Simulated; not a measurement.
# Tl3Ge (Pm-3m): convergence test of the plane-wave cutoff from a Python script

How high a cutoff does Tl3Ge (Pm-3m) need? A script is to give a convergence test of the plane-wave cutoff; the system is Tl3Ge (Pm-3m).

Program: the Python package of the program. Level of theory: DFT PBE, plane waves, PAW. These are calculated values, not measurements.

## Step 1: The structure

It takes space group Pm-3m (No. 221, cubic). The conventional cell has a = 4.819 Å, b = 4.819 Å, c = 4.819 Å, α = 90.00°, β = 90.00°, γ = 90.00°. Around Tl (site symmetry 4/mmm) lie 8 Tl at 3.41 Å and 4 Ge at 3.41 Å. Ge (site symmetry m-3m) is surrounded by 12 Tl at 3.41 Å.

No structure file is read: the coordinates are typed or built in the script.

## Step 2: Script

run_ecut.py

```python
import dft
from tabulate import tabulate

lattice = dft.Lattice.of(
    (4.8185, 0.0, 0.0),
    (0.0, 4.8185, 0.0),
    (0.0, 0.0, 4.8185),
)
sites = [
    ('Tl', (0.0, 0.5, 0.5)),
    ('Tl', (0.5, 0.0, 0.5)),
    ('Tl', (0.5, 0.5, 0.0)),
    ('Ge', (0.0, 0.0, 0.0)),
]
structure = dft.Crystal(lattice=lattice)
for symbol, position in sites:
    structure = structure.atom(symbol, position)

base = (
    structure.calculation()
    .kpoints(5)
    .occupations('fermi_dirac', width=0.05)
    .functional('PBE')
    .band_table()
)

rows = []
for value in [250, 350, 450, 550, 650, 750]:
    rep = base.basis(value).run(threads=1, backend='cpu').report
    rows.append((value, rep['free_energy_ev'] / len(rep['lattice']['sites']), rep['n_iterations'], rep['gap_by_band_count_ev'], rep['n_pw']))

print(tabulate(rows, headers=['cutoff (eV)', 'F/atom (eV)', 'iterations', 'gap by band count (eV)', 'plane waves'], floatfmt='.4f', tablefmt='simple'))

for row in rows[:-1]:
    shift = 1000 * (row[1] - rows[-1][1])
    print(f'{row[0]}: {shift:+.2f} meV/atom' + ('  (within 2 meV)' if abs(shift) < 2 else ''))
```

## Step 3: The input behind the calls

The package turns the script's settings into the engine's input (first run):

```yaml
crystal:
  lattice:
    - [4.8185, 0.0, 0.0]
    - [0.0, 4.8185, 0.0]
    - [0.0, 0.0, 4.8185]
  atoms:
    - { symbol: Tl, position: [0.0, 0.5, 0.5] }
    - { symbol: Tl, position: [0.5, 0.0, 0.5] }
    - { symbol: Tl, position: [0.5, 0.5, 0.0] }
    - { symbol: Ge, position: [0.0, 0.0, 0.0] }
basis:
  ecutwfc: 250.0
kpoints:
  mp_grid:
    grid: [5, 5, 5]
hamiltonian:
  xc: pbe
scf:
  occupations:
    method: fermi_dirac
    width: 0.05
output:
  eigenvalues: true
```

## Step 4: Running it

Run with:

```
$ python run_ecut.py
```

What it wrote:

```text
DeckWarning: basis.ecutwfc = 250 eV is below the records' recommended 420 eV, and the density's cutoff is lower with it unless basis.ecutrho_ratio is high enough to keep the records' density cutoff: compare with a run at a higher cutoff
DeckWarning: basis.ecutwfc = 350 eV is below the records' recommended 420 eV, and the density's cutoff is lower with it unless basis.ecutrho_ratio is high enough to keep the records' density cutoff: compare with a run at a higher cutoff
  cutoff (eV)    F/atom (eV)    iterations    gap by band count (eV)    plane waves
-------------  -------------  ------------  ------------------------  -------------
          250     -9655.8335             8                   -3.4411           1021
          350     -9656.6689             6                   -3.4385           1743
          450     -9656.6730             6                   -3.4378           2469
          550     -9656.6736             6                   -3.4377           3239
          650     -9656.6737             6                   -3.4377           4169
          750     -9656.6737             6                   -3.4377           5185
250: +840.25 meV/atom
350: +4.81 meV/atom
450: +0.72 meV/atom  (within 2 meV)
550: +0.10 meV/atom  (within 2 meV)
650: +0.02 meV/atom  (within 2 meV)
```

(Warnings from the package without file and line.)

Wall time 20 s (1 thread, shared host).

## Step 5: What changed from run to run

The engine's inputs for some of the other runs:

Run 2, against run 1:

```diff
@@ -12 +12 @@
-  ecutwfc: 250.0
+  ecutwfc: 350.0
```

Run 4, against run 1:

```diff
@@ -12 +12 @@
-  ecutwfc: 250.0
+  ecutwfc: 550.0
```

Run 6, against run 1:

```diff
@@ -12 +12 @@
-  ecutwfc: 250.0
+  ecutwfc: 750.0
```

Lines on the test bed's own set-up are left out of the output.

## Step 6: The engine's runs

The 6 runs, in the order started:

```csv
run,cutoff (eV),energy from run 6 (meV/atom),SCF cycles,CPU time (s)
1,250,840.25,8,1.4
2,350,4.81,6,1.7
3,450,0.72,6,1.8
4,550,0.10,6,3.5
5,650,0.02,6,4.6
6,750,0.00,6,5.2
```

Energies are free energies F = E - TS of the smeared occupations. 

## Step 7: Outcome

```
                              quantity           value
                         runs compared               6
       last run but one, from the last  +0.02 meV/atom
within 5 meV/atom of the last run from             350
```

**Reading.** Runs 1, 2: each has a cutoff under the recommended one, so what rests on them isn't a property of the system. From 450 eV on it stays within 2 meV an atom of the value at 750 eV; the first row (250 eV) is off by 840.2 meV and the last but one by 0.02 meV. The energy falls steadily, as expected when plane waves are added. For a metal this k-point mesh is coarse: on a finer one energies can move by several to tens of meV an atom and pressures by half a GPa or more, differences at one mesh by less. The structure comes from a database of computed cells and needn't be a stable or known phase. Shifts are counted from the last row, which is itself no proven limit. Spin-orbit coupling is left out, though heavy elements are present.
